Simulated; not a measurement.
# CuCH2 (doublet): the correlation ladder at distance Cu1–C2 = 1.844 Å, def2-SVP

How much of the correlation energy of CuCH2 (doublet) does each wave-function method recover here?

Method: def2-SVP, core rule «outside noble gas», up to 10 orbitals frozen; program: unnamed code, Gaussian basis.

Plan: UHF; CCSD(T) on ROHF; CCSD(T) on UHF; CISD as a restricted active space (open shells left free, so some higher excitations enter); CCSDT(Q) on ROHF; CCSDT(Q) on UHF; CASSCF and MRCISD+Q, 3 electrons in 3 orbitals; CASSCF and NEVPT2, 3 electrons in 3 orbitals; CASSCF and MRCISD+Q, 17 electrons in 12 orbitals; CASSCF and NEVPT2, 17 electrons in 12 orbitals.

1 further run of the same task is left out (for a known fault of the program). Runs told in other sessions of the task aren't counted.

## 1. What is computed

The geometry derives from a PBE0/def2-TZVP stationary point (not a proven minimum). One bond is set to the value named and the two fragments are kept rigid.

4 atoms, charge 0, spin multiplicity 2.

Atoms are counted from 1 here; the program's logs count them from 0.

Bond lengths: Cu1–C2 1.844 Å, C2–H3 1.088 Å, C2–H4 1.088 Å. Angles: Cu1–C2–H3 122.4°, Cu1–C2–H4 122.4°, H3–C2–H4 115.3°.

In the tables R marks a restricted open-shell determinant and U an unrestricted one; 'pair' is the active space of 3 electrons in 3 orbitals; 'valence' is the active space of 17 electrons in 12 orbitals; energies count from the table's Hartree-Fock row.

## 2. UHF

The input, in.yaml:

```yaml
crystal:
  periodic: [false, false, false]
  atoms:
    - {symbol: Cu, position_ang: [0.000000, 0.000000, 0.348595]}
    - {symbol: C, position_ang: [0.000000, 0.000000, -1.495609]}
    - {symbol: H, position_ang: [0.000000, 0.918804, -2.077761]}
    - {symbol: H, position_ang: [0.000000, -0.918804, -2.077761]}
basis:
  gaussian: {orbitals: def2-SVP}
magnetization: {spin_polarized: true, initial_magnetization: 1}
hamiltonian: {xc: hf}
output: {orbitals: {seedname: orbitals}}
```

Launch:

```
dft run in.yaml --threads 1 --pin off --events-out ev --progress --plain --max-ram 2560MiB --backend cpu
```

Log:

```text
Functional definition: HF
  name "HF"
  cite "Fock, Z. Phys. 61, 126 (1930) doi:10.1007/BF01340294"
  parent pbe
  exchange = exact_x
  correlation = 0
600 factors; integrals over basis functions are off by at most 8.8e-4 eV
mean field evaluation 1: about -45646.6145 eV, gradient 3.3e1 eV
mean field evaluation 2: about -45646.6977 eV, gradient 3.3e1 eV
mean field evaluation 4: about -45650.1550 eV, gradient 1.9e0 eV
mean field evaluation 8: about -45650.2445 eV, gradient 1.8e-1 eV
mean field evaluation 16: about -45650.2466 eV, gradient 2.6e-5 eV
mean field evaluation 32: about -45649.5096 eV, gradient 1.2e-2 eV
mean field evaluation 64: about -45649.4111 eV, gradient 8.2e0 eV
mean field evaluation 96: about -45644.5493 eV, gradient 1.7e1 eV
mean field evaluation 128: about -45645.6674 eV, gradient 2.5e1 eV
mean field evaluation 160: about -45644.9466 eV, gradient 2.5e0 eV
mean field evaluation 192: about -45648.8182 eV, gradient 7.5e0 eV
mean field evaluation 224: about -45649.0342 eV, gradient 6.2e-2 eV
mean field evaluation 256: about -45649.4994 eV, gradient 9.7e-5 eV
mean field evaluation 288: about -45649.8663 eV, gradient 5.1e0 eV
mean field -45650.24657863 eV, -1677.6156189163 hartree, gradient 2.6e-5 eV, S^2 0.781897; 8 other end points of the search recorded, 0 dependent functions left out
reference -45650.24657863 eV, -1677.6156189163 hartree; 19, 18 occupied and 36, 37 virtual orbitals, 600 factors
Total energy: -45650.24657863 eV, -1677.6156189163 hartree
```

It took 4.5 s on 1 thread of AMD EPYC 7R13, shared host.

From the report: ⟨S²⟩ of the determinant 0.782 (pure doublet: 0.75).

## 3. CCSD(T) on ROHF

Edit in.yaml of step 2 so:

```diff
@@ -9,4 +9,3 @@
   gaussian: {orbitals: def2-SVP}
-magnetization: {spin_polarized: true, initial_magnetization: 1}
-hamiltonian: {xc: hf}
-output: {orbitals: {seedname: orbitals}}
+magnetization: {spin_polarized: false, initial_magnetization: 1}
+correlation: {method: ccsd_t, electrons: outside_noble_gas}
```

Launched as before.

Log (excerpt; [...] marks lines left out):

```text
Functional definition: HF
  name "HF"
  cite "Fock, Z. Phys. 61, 126 (1930) doi:10.1007/BF01340294"
  parent pbe
[...]
600 factors; integrals over basis functions are off by at most 8.8e-4 eV
[...]
mean field -45650.12743903 eV, -1677.6112406165 hartree, gradient 1.1e-6 eV, S^2 0.750000; 13 other end points of the search recorded, 0 dependent functions left out
[...]
determinant -45650.12743903 eV, -1677.6112406165 hartree, with singles and doubles -45661.56150646 eV, -1678.0314348444 hartree
determinant -45647.88593653 eV, -1677.5288669191 hartree, with singles and doubles -45659.40380576 eV, -1677.9521408062 hartree
determinant -45646.76444404 eV, -1677.4876528302 hartree, with singles and doubles -45658.34444705 eV, -1677.9132100918 hartree
determinant -45646.76350015 eV, -1677.4876181431 hartree, with singles and doubles -45657.49197587 eV, -1677.8818823537 hartree
determinant -45645.49726201 eV, -1677.4410847496 hartree, with singles and doubles -45655.17195060 eV, -1677.7966229977 hartree
determinant -45645.40043189 eV, -1677.4375263083 hartree, with singles and doubles -45654.99201173 eV, -1677.7900103660 hartree
10 core orbitals not correlated: weight in the atoms' cores, before any rotation towards them, 1.000 or more for the frozen orbitals, at most 0.000 for the correlated occupied ones
reference -45650.12743903 eV, -1677.6112406165 hartree; 9, 8 occupied and 36, 37 virtual orbitals, 600 factors
second order -11.87876497 eV of doubles, -0.06377186 eV of singles
cycle   1  -11.43517934 eV  change   -1.1e-3 eV  update   7.0e-3
[...]
cycle  11  -11.43975663 eV  change    3.3e-6 eV  update   1.2e-5
perturbative correction -0.48564285 eV, -0.0178470455 hartree
Total energy: -45662.05283850 eV, -1678.0494909640 hartree
```

Run time: 14 s. Hardware: 1 thread of AMD EPYC 7R13, shared host.

From the report: correlation -11.9254 eV; T1 0.040; largest double amplitude 0.05.

## 4. CCSD(T) on UHF

Edit in.yaml of step 3 so:

```diff
@@ -9,3 +9,3 @@
   gaussian: {orbitals: def2-SVP}
-magnetization: {spin_polarized: false, initial_magnetization: 1}
+magnetization: {spin_polarized: true, initial_magnetization: 1}
 correlation: {method: ccsd_t, electrons: outside_noble_gas}
```

Launched as before.

Log (excerpt; [...] marks lines left out):

```text
Functional definition: HF
  name "HF"
  cite "Fock, Z. Phys. 61, 126 (1930) doi:10.1007/BF01340294"
  parent pbe
[...]
600 factors; integrals over basis functions are off by at most 8.8e-4 eV
[...]
mean field -45650.24657863 eV, -1677.6156189163 hartree, gradient 3.7e-6 eV, S^2 0.781898; 31 other end points of the search recorded, 0 dependent functions left out
determinant -45650.24657863 eV, -1677.6156189163 hartree, with singles and doubles -45661.56132074 eV, -1678.0314280195 hartree
determinant -45649.90865750 eV, -1677.6032005438 hartree, with singles and doubles -45660.77628440 eV, -1678.0025784660 hartree
determinant -45649.86422324 eV, -1677.6015676147 hartree, with singles and doubles -45661.12341340 eV, -1678.0153352215 hartree
determinant -45649.85449920 eV, -1677.6012102630 hartree, with singles and doubles -45661.36770808 eV, -1678.0243128853 hartree
[...]
determinant -45650.24657863 eV, -1677.6156189163 hartree, with singles and doubles -45661.56793528 eV, -1678.0316710991 hartree
determinant -45649.86422324 eV, -1677.6015676147 hartree, with singles and doubles -45661.48116871 eV, -1678.0284824865 hartree
determinant -45649.85449920 eV, -1677.6012102630 hartree, with singles and doubles -45661.50744180 eV, -1678.0294480049 hartree
determinant -45649.82379522 eV, -1677.6000819123 hartree, with singles and doubles -45661.51938141 eV, -1678.0298867773 hartree
10 core orbitals not correlated: weight in the atoms' cores, before any rotation towards them, 1.000 or more for the frozen orbitals, at most 0.000 for the correlated occupied ones
reference -45650.24657863 eV, -1677.6156189163 hartree; 9, 8 occupied and 36, 37 virtual orbitals, 600 factors
second order -11.82337252 eV of doubles, -0.00000000 eV of singles
cycle   1  -11.32136025 eV  change   -3.6e-6 eV  update   2.5e-6
perturbative correction -0.48492696 eV, -0.0178207370 hartree
Total energy: -45662.05286584 eV, -1678.0494919686 hartree
```

Run time: 44 s. Hardware: 1 thread of AMD EPYC 7R13, shared host.

From the report: ⟨S²⟩ of the determinant 0.782 (pure doublet: 0.75); correlation -11.8063 eV; T1 0.038; largest double amplitude 0.05.

## 5. CISD as a restricted active space (open shells left free, so some higher excitations enter)

Edit in.yaml of step 4 so:

```diff
@@ -9,3 +9,3 @@
   gaussian: {orbitals: def2-SVP}
-magnetization: {spin_polarized: true, initial_magnetization: 1}
-correlation: {method: ccsd_t, electrons: outside_noble_gas}
+magnetization: {spin_polarized: false, initial_magnetization: 1}
+correlation: {active_space: {ras: {orbitals: [8, 1, 36], electrons: 17, max_holes: 2, max_particles: 2}, fixed_orbitals: true}}
```

Launched as before.

Log (excerpt; [...] marks lines left out):

```text
Functional definition: HF
  name "HF"
  cite "Fock, Z. Phys. 61, 126 (1930) doi:10.1007/BF01340294"
  parent pbe
[...]
600 factors; integrals over basis functions are off by at most 8.8e-4 eV
[...]
mean field -45650.12743903 eV, -1677.6112406165 hartree, gradient 1.1e-6 eV, S^2 0.750000; 12 other end points of the search recorded, 0 dependent functions left out
reference -45650.12743903 eV, -1677.6112406165 hartree; 19, 18 occupied and 36, 37 virtual orbitals, 600 factors
state -45660.54318029 eV, -1677.9940120479 hartree
Total energy: -45660.54318029 eV, -1677.9940120479 hartree
```

Wall time 18 s (1 thread of AMD EPYC 7R13, shared host).

From the report: 54,866 determinants.

## 6. CCSDT(Q) on ROHF

Edit in.yaml of step 5 so:

```diff
@@ -10,2 +10,2 @@
 magnetization: {spin_polarized: false, initial_magnetization: 1}
-correlation: {active_space: {ras: {orbitals: [8, 1, 36], electrons: 17, max_holes: 2, max_particles: 2}, fixed_orbitals: true}}
+correlation: {method: ccsdt_q, electrons: outside_noble_gas}
```

Launch:

```
dft run in.yaml --threads 2 --pin off --events-out ev --progress --plain --max-ram 15360MiB --backend cuda --devices 0, --max-vram 18GiB
```

Log (excerpt; [...] marks lines left out):

```text
Functional definition: HF
  name "HF"
  cite "Fock, Z. Phys. 61, 126 (1930) doi:10.1007/BF01340294"
  parent pbe
[...]
1033 factors; integrals over basis functions are off by at most 2.5e-7 eV
[...]
mean field -45650.12763445 eV, -1677.6112477982 hartree, gradient 2.7e-6 eV, S^2 0.750000; 12 other end points of the search recorded, 0 dependent functions left out
[...]
determinant -45650.12763445 eV, -1677.6112477982 hartree, with singles and doubles -45661.56170283 eV, -1678.0314420607 hartree
determinant -45647.88614446 eV, -1677.5288745604 hartree, with singles and doubles -45659.40401947 eV, -1677.9521486599 hartree
determinant -45646.76465965 eV, -1677.4876607539 hartree, with singles and doubles -45658.34467579 eV, -1677.9132184977 hartree
determinant -45645.49744566 eV, -1677.4410914985 hartree, with singles and doubles -45655.17215366 eV, -1677.7966304599 hartree
determinant -45645.40061330 eV, -1677.4375329751 hartree, with singles and doubles -45654.99221435 eV, -1677.7900178121 hartree
10 core orbitals not correlated: weight in the atoms' cores, before any rotation towards them, 1.000 or more for the frozen orbitals, at most 0.000 for the correlated occupied ones
reference -45650.12763445 eV, -1677.6112477982 hartree; 9, 8 occupied and 36, 37 virtual orbitals, 1033 factors
second order -11.87879160 eV of doubles, -0.06377146 eV of singles
cycle   1  -10.74116016 eV  change     1.2e0 eV  update   1.6e-1
[...]
cycle  29  -11.95064105 eV  change    1.5e-6 eV  update   2.0e-6
perturbative correction 0.08739616 eV, 0.0032117496 hartree
Total energy: -45661.99087934 eV, -1678.0472140067 hartree
```

It took 27 s on 1 × H100 (card shared with other runs) with 2 threads of AMD EPYC 7R13, shared host; peak host memory 0.97 GiB.

From the report: correlation -11.8632 eV; T1 0.038; largest double amplitude 0.05.

## 7. CCSDT(Q) on UHF

Edit in.yaml of step 6 so:

```diff
@@ -9,3 +9,3 @@
   gaussian: {orbitals: def2-SVP}
-magnetization: {spin_polarized: false, initial_magnetization: 1}
+magnetization: {spin_polarized: true, initial_magnetization: 1}
 correlation: {method: ccsdt_q, electrons: outside_noble_gas}
```

Launched as before.

Log (excerpt; [...] marks lines left out):

```text
Functional definition: HF
  name "HF"
  cite "Fock, Z. Phys. 61, 126 (1930) doi:10.1007/BF01340294"
  parent pbe
[...]
1033 factors; integrals over basis functions are off by at most 2.5e-7 eV
[...]
mean field -45650.24677192 eV, -1677.6156260194 hartree, gradient 4.1e-6 eV, S^2 0.781896; 30 other end points of the search recorded, 0 dependent functions left out
determinant -45650.24677192 eV, -1677.6156260194 hartree, with singles and doubles -45661.56151759 eV, -1678.0314352534 hartree
determinant -45649.90886859 eV, -1677.6032083012 hartree, with singles and doubles -45660.77584164 eV, -1678.0025621948 hartree
determinant -45649.86441841 eV, -1677.6015747870 hartree, with singles and doubles -45661.12360804 eV, -1678.0153423742 hartree
determinant -45649.85468670 eV, -1677.6012171534 hartree, with singles and doubles -45661.36791891 eV, -1678.0243206331 hartree
[...]
determinant -45649.86441841 eV, -1677.6015747870 hartree, with singles and doubles -45661.48135555 eV, -1678.0284893528 hartree
determinant -45649.85468670 eV, -1677.6012171534 hartree, with singles and doubles -45661.50763343 eV, -1678.0294550472 hartree
determinant -45649.82398731 eV, -1677.6000889716 hartree, with singles and doubles -45661.51957072 eV, -1678.0298937343 hartree
10 core orbitals not correlated: weight in the atoms' cores, before any rotation towards them, 1.000 or more for the frozen orbitals, at most 0.000 for the correlated occupied ones
reference -45650.24677192 eV, -1677.6156260194 hartree; 9, 8 occupied and 36, 37 virtual orbitals, 1033 factors
second order -11.82339966 eV of doubles, -0.00000000 eV of singles
cycle   1  -10.62204958 eV  change     1.2e0 eV  update   1.6e-1
[...]
cycle  30  -11.83188045 eV  change    4.0e-7 eV  update   1.9e-6
perturbative correction 0.05105781 eV, 0.0018763399 hartree
Total energy: -45662.02759456 eV, -1678.0485632660 hartree
```

Wall time 38 s (1 × H100 (card shared with other runs) with 2 threads of AMD EPYC 7R13, shared host); peak host memory 0.91 GiB.

From the report: ⟨S²⟩ of the determinant 0.782 (pure doublet: 0.75); correlation -11.7808 eV; T1 0.036; largest double amplitude 0.05.

(Continued in part 2 of 2.)
